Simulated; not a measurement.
# CBF₅O: one molecule under many settings, part 2 of 2

Gaussian basis; the settings change from run to run. The steps go on from the part before.

## 7. B2GP-PLYP/def2-TZVPP

Set apart from the defaults: high accuracy.

The input, in.yaml:

```yaml
crystal:
  periodic: [false, false, false]
  atoms:
    - {symbol: F, position_ang: [0.186709, -1.680579, 0.917130]}
    - {symbol: B, position_ang: [0.053729, -1.326122, -0.339126]}
    - {symbol: F, position_ang: [0.018392, -2.235815, -1.279528]}
    - {symbol: O, position_ang: [-0.052871, -0.020220, -0.728957]}
    - {symbol: C, position_ang: [-0.032678, 1.026862, 0.129882]}
    - {symbol: F, position_ang: [-1.032718, 0.960985, 1.003821]}
    - {symbol: F, position_ang: [1.108753, 1.078603, 0.810054]}
    - {symbol: F, position_ang: [-0.157016, 2.139186, -0.569076]}
basis:
  gaussian: {orbitals: def2-TZVPP}
hamiltonian: {xc: {name: B2GP-PLYP}}
accuracy: high
output: {forces: true}
```

Command:

```sh
> dft run in.yaml --threads 4 --pin off --events-out ev --progress --plain --max-ram 11315MiB
```

The log of the run (excerpt; [...] marks lines left out):

```text
Functional definition: B2GP-PLYP
  name "B2GP-PLYP"
  cite "Karton, Tarnopolsky, Lamère, Schatz & Martin, J. Phys. Chem. A 112, 12868 (2008) doi:10.1021/jp801805p"
  cite "Becke, Phys. Rev. A 38, 3098 (1988) doi:10.1103/PhysRevA.38.3098"
  cite "Lee, Yang & Parr, Phys. Rev. B 37, 785 (1988) doi:10.1103/PhysRevB.37.785"
[...]
4289 factors; integrals over basis functions are off by at most 4.1e-8 eV
[...]
mean field -17325.97420844 eV, -636.7178081930 hartree, gradient 6.7e-8 eV, S^2 0.000000; 0 other end points of the search recorded, 0 dependent functions left out
8 core orbitals not correlated: weight in the atoms' cores, before any rotation towards them, 1.000 or more for the frozen orbitals, at most 0.000 for the correlated occupied ones
reference -17325.97422615 eV, -636.7178088440 hartree; 24, 24 occupied and 216, 216 virtual orbitals, 4289 factors
second order -52.37677653 eV of doubles, -0.00000000 eV of singles
[...]
Total energy: -17344.82986571 eV, -637.4107408167 hartree
Atom 0 at     0.186709    -1.680579     0.917130 Å, force     0.004581    -0.003118     0.048773 eV/Å
Atom 1 at     0.053729    -1.326122    -0.339126 Å, force     0.001842    -0.032790     0.000061 eV/Å
Atom 2 at     0.018392    -2.235815    -1.279528 Å, force    -0.000945    -0.038189    -0.034232 eV/Å
Atom 3 at    -0.052871    -0.020220    -0.728957 Å, force    -0.005816     0.033048    -0.042137 eV/Å
Atom 4 at    -0.032678     1.026862     0.129882 Å, force    -0.001550     0.018248    -0.006482 eV/Å
Atom 5 at    -1.032718     0.960985     1.003821 Å, force    -0.019468    -0.003941     0.023019 eV/Å
Atom 6 at     1.108753     1.078603     0.810054 Å, force     0.023629    -0.001632     0.019194 eV/Å
Atom 7 at    -0.157016     2.139186    -0.569076 Å, force    -0.002273     0.028374    -0.008195 eV/Å
Dipole moment:     0.000568    -0.048108    -0.022935 e Å
```

It took 64 s on 4 threads of Arm Neoverse V2, shared host; peak memory 1.9 GiB.

Largest force 0.054 eV/Å, dipole 0.26 D.

## 8. r2SCAN50/def2-SVP

Set apart from the defaults: charge -1, multiplicity 2, atoms shaken by 0.08 Å, D3(BJ) dispersion, the search for lower states set to full.

The input, in.yaml:

```yaml
crystal:
  periodic: [false, false, false]
  atoms:
    - {symbol: F, position_ang: [0.062136, -1.639592, 0.861328]}
    - {symbol: B, position_ang: [0.074925, -1.458731, -0.239755]}
    - {symbol: F, position_ang: [-0.164545, -2.357467, -1.212412]}
    - {symbol: O, position_ang: [-0.123299, 0.031577, -0.718705]}
    - {symbol: C, position_ang: [-0.166643, 1.113569, 0.234856]}
    - {symbol: F, position_ang: [-1.056681, 1.125111, 1.024038]}
    - {symbol: F, position_ang: [1.135045, 0.996812, 0.897804]}
    - {symbol: F, position_ang: [-0.224884, 2.062235, -0.550327]}
basis:
  gaussian: {orbitals: def2-SVP}
total_charge: -1
magnetization: {spin_polarized: true, initial_magnetization: 1}
hamiltonian: {xc: {name: r2SCAN50}, dispersion: d3bj}
scf: {lower_state_search: full}
```

Launched as before.

The log of the run (excerpt; [...] marks lines left out):

```text
Warning: the engine holds no damping parameters fitted to this dispersion correction and functional, so the run takes those fitted to r2scan50 beside the three-body term, which d3bj leaves out (hamiltonian.dispersion, under Limitations)
Functional definition: r2SCAN50
  name "r2SCAN50"
  cite "Bursch, Neugebauer, Ehlert & Grimme, J. Chem. Phys. 156, 134105 (2022) doi:10.1063/5.0086040"
  cite "Furness, Kaplan, Ning, Perdew & Sun, J. Phys. Chem. Lett. 11, 8208 (2020) doi:10.1021/acs.jpclett.0c02405"
  cite "Furness, Kaplan, Ning, Perdew & Sun, J. Phys. Chem. Lett. 11, 9248 (2020) doi:10.1021/acs.jpclett.0c03077"
  parent r2scan
[...]
1058 factors; integrals over basis functions are off by at most 1.0e-3 eV
[...]
mean field -17318.81235930 eV, -636.4546150917 hartree, gradient 8.2e-5 eV, S^2 0.751456; 2 other end points of the search recorded, 0 dependent functions left out
reference -17318.81236453 eV, -636.4546152838 hartree; 33, 32 occupied and 79, 80 virtual orbitals, 1058 factors
Total energy: -17318.85351127 eV, -636.4561273988 hartree
```

It took 10 s on 4 threads of Arm Neoverse V2, shared host.

⟨S²⟩ 0.751.

## 9. B2GP-PLYP/cc-pCVTZ

Options: coordinates scaled by 1.05, density fitting with cc-pVTZ-jkfit.

The input, in.yaml:

```yaml
crystal:
  periodic: [false, false, false]
  atoms:
    - {symbol: F, position_ang: [0.196045, -1.764608, 0.962986]}
    - {symbol: B, position_ang: [0.056416, -1.392428, -0.356082]}
    - {symbol: F, position_ang: [0.019312, -2.347606, -1.343505]}
    - {symbol: O, position_ang: [-0.055515, -0.021231, -0.765405]}
    - {symbol: C, position_ang: [-0.034312, 1.078205, 0.136376]}
    - {symbol: F, position_ang: [-1.084353, 1.009034, 1.054013]}
    - {symbol: F, position_ang: [1.164190, 1.132534, 0.850557]}
    - {symbol: F, position_ang: [-0.164867, 2.246145, -0.597529]}
basis:
  gaussian: {orbitals: cc-pCVTZ, fitting: {mean_field: cc-pVTZ-jkfit}}
hamiltonian: {xc: {name: B2GP-PLYP}}
output: {forces: true}
```

The command is unchanged.

The log of the run (excerpt; [...] marks lines left out):

```text
Functional definition: B2GP-PLYP
  name "B2GP-PLYP"
  cite "Karton, Tarnopolsky, Lamère, Schatz & Martin, J. Phys. Chem. A 112, 12868 (2008) doi:10.1021/jp801805p"
  cite "Becke, Phys. Rev. A 38, 3098 (1988) doi:10.1103/PhysRevA.38.3098"
  cite "Lee, Yang & Parr, Phys. Rev. B 37, 785 (1988) doi:10.1103/PhysRevB.37.785"
[...]
632 factors; integrals over basis functions are off by at most 1.3e1 eV
[...]
mean field -17324.06678623 eV, -636.6477117198 hartree, gradient 4.7e-6 eV, S^2 0.000000; 0 other end points of the search recorded, 0 dependent functions left out
8 core orbitals not correlated: weight in the atoms' cores, before any rotation towards them, 1.000 or more for the frozen orbitals, at most 0.000 for the correlated occupied ones
reference -17324.06687738 eV, -636.6477150693 hartree; 24, 24 occupied and 312, 312 virtual orbitals, 632 factors
second order -54.57215854 eV of doubles, -0.00000000 eV of singles
[...]
Total energy: -17343.71285445 eV, -637.3696914103 hartree
Atom 0 at     0.196045    -1.764608     0.962986 Å, force    -0.308577     0.821612    -2.915600 eV/Å
Atom 1 at     0.056416    -1.392428    -0.356082 Å, force     0.039139    -0.308490     0.246630 eV/Å
Atom 2 at     0.019312    -2.347606    -1.343505 Å, force     0.079531     2.202981     2.209823 eV/Å
Atom 3 at    -0.055515    -0.021231    -0.765405 Å, force     0.197883    -0.126525     2.119218 eV/Å
Atom 4 at    -0.034312     1.078205     0.136376 Å, force     0.014512     0.056721     0.194999 eV/Å
Atom 5 at    -1.084353     1.009034     1.054013 Å, force     2.285073     0.169840    -1.976079 eV/Å
Atom 6 at     1.164190     1.132534     0.850557 Å, force    -2.606539    -0.098856    -1.533465 eV/Å
Atom 7 at    -0.164867     2.246145    -0.597529 Å, force     0.298977    -2.717282     1.654475 eV/Å
Dipole moment:    -0.000460    -0.051070    -0.036118 e Å
```

Run time: 15 s. Hardware: 4 threads of Arm Neoverse V2, shared host; peak memory 0.84 GiB.

Largest force 3.195 eV/Å, dipole 0.30 D.

## 10. LC-wPBE/6-31G

This run has unrestricted orbitals, high accuracy.

The input, in.yaml:

```yaml
crystal:
  periodic: [false, false, false]
  atoms:
    - {symbol: F, position_ang: [0.186709, -1.680579, 0.917130]}
    - {symbol: B, position_ang: [0.053729, -1.326122, -0.339126]}
    - {symbol: F, position_ang: [0.018392, -2.235815, -1.279528]}
    - {symbol: O, position_ang: [-0.052871, -0.020220, -0.728957]}
    - {symbol: C, position_ang: [-0.032678, 1.026862, 0.129882]}
    - {symbol: F, position_ang: [-1.032718, 0.960985, 1.003821]}
    - {symbol: F, position_ang: [1.108753, 1.078603, 0.810054]}
    - {symbol: F, position_ang: [-0.157016, 2.139186, -0.569076]}
basis:
  gaussian: {orbitals: 6-31G}
magnetization: {spin_polarized: true, initial_magnetization: 0}
hamiltonian: {xc: {name: LC-wPBE}}
accuracy: high
output: {forces: true}
```

Same command.

The log of the run (excerpt; [...] marks lines left out):

```text
Functional definition: LC-wPBE
  name "LC-wPBE"
  cite "Vydrov & Scuseria, J. Chem. Phys. 125, 234109 (2006) doi:10.1063/1.2409292"
  cite "Heyd & Scuseria, J. Chem. Phys. 120, 7274 (2004) doi:10.1063/1.1668634"
  cite "Ernzerhof & Perdew, J. Chem. Phys. 109, 3313 (1998) doi:10.1063/1.476928"
  cite "Perdew, Burke & Ernzerhof, Phys. Rev. Lett. 77, 3865 (1996) doi:10.1103/PhysRevLett.77.3865"
  parent pbe
[...]
1690 factors; integrals over basis functions are off by at most 3.6e-9 eV
457 factors; integrals over basis functions are off by at most 2.6e-9 eV
[...]
mean field -17334.11626638 eV, -637.0170233036 hartree, gradient 4.6e-8 eV, S^2 0.000000; 0 other end points of the search recorded, 0 dependent functions left out
[...]
reference -17334.11626638 eV, -637.0170233036 hartree; 32, 32 occupied and 40, 40 virtual orbitals, 1690 factors
Total energy: -17334.11626638 eV, -637.0170233036 hartree
Atom 0 at     0.186709    -1.680579     0.917130 Å, force     0.183214    -0.381551     1.795517 eV/Å
Atom 1 at     0.053729    -1.326122    -0.339126 Å, force    -0.103176     0.637876    -0.757178 eV/Å
Atom 2 at     0.018392    -2.235815    -1.279528 Å, force    -0.042779    -1.227575    -1.215266 eV/Å
Atom 3 at    -0.052871    -0.020220    -0.728957 Å, force    -0.009386    -0.292842    -0.279209 eV/Å
Atom 4 at    -0.032678     1.026862     0.129882 Å, force    -0.067376    -0.393337    -0.986376 eV/Å
Atom 5 at    -1.032718     0.960985     1.003821 Å, force    -1.763178    -0.252467     1.509883 eV/Å
Atom 6 at     1.108753     1.078603     0.810054 Å, force     2.021746    -0.044567     1.167532 eV/Å
Atom 7 at    -0.157016     2.139186    -0.569076 Å, force    -0.219064     1.954461    -1.234904 eV/Å
Dipole moment:     0.005621    -0.063622     0.023656 e Å
```

It took 4.1 s on 4 threads of Arm Neoverse V2, shared host.

Largest force 2.335 eV/Å, dipole 0.33 D, ⟨S²⟩ 0.000.

## 11. All runs side by side

```tsv
level	charge	multiplicity	geometry	functions	energy (eV)	time
RPA/STO-3G	0	1	relaxed	40	-17041.375	0.2 s
revPBE/def2-TZVPP	0	1	shaken	248	-17350.772	4.3 s
LC-wPBE/cc-pCVTZ	0	3	relaxed	344	-17336.812	30 s
B3LYP5/aug-cc-pVDZ	1	2	relaxed	184	-17330.897	33 s
MP2/def2-SVP	0	1	scaled	112	-17294.919	0.7 s
B2GP-PLYP/def2-TZVPP	0	1	relaxed	248	-17344.830	64 s
r2SCAN50/def2-SVP	-1	2	shaken	112	-17318.854	10 s
B2GP-PLYP/cc-pCVTZ	0	1	scaled	344	-17343.713	15 s
LC-wPBE/6-31G	0	1	relaxed	72	-17334.116	4.1 s
```

## 12. Summary of results

This closing draws on all 2 parts.

| quantity | value |
| --- | --- |
| runs | 9 |
| quickest | RPA/STO-3G, 0.2 s |
| slowest | B2GP-PLYP/def2-TZVPP, 64 s |
| spread of total energies, same state and geometry | 303.5 eV |
| dipole, same state and geometry | 0.26 to 0.33 D |

In words: B2GP-PLYP/def2-TZVPP took 320 times as long as RPA/STO-3G. The jobs differ in tasks and options as well as level. The totals spread over 303 eV; they can't be compared across methods or bases. At the PBE0-D4/def2-TZVP geometry and in the same state, the sound runs without point charges leave forces up to 2.34 eV/Å (LC-wPBE/6-31G), against 4.9 eV/Å where the atoms were moved.
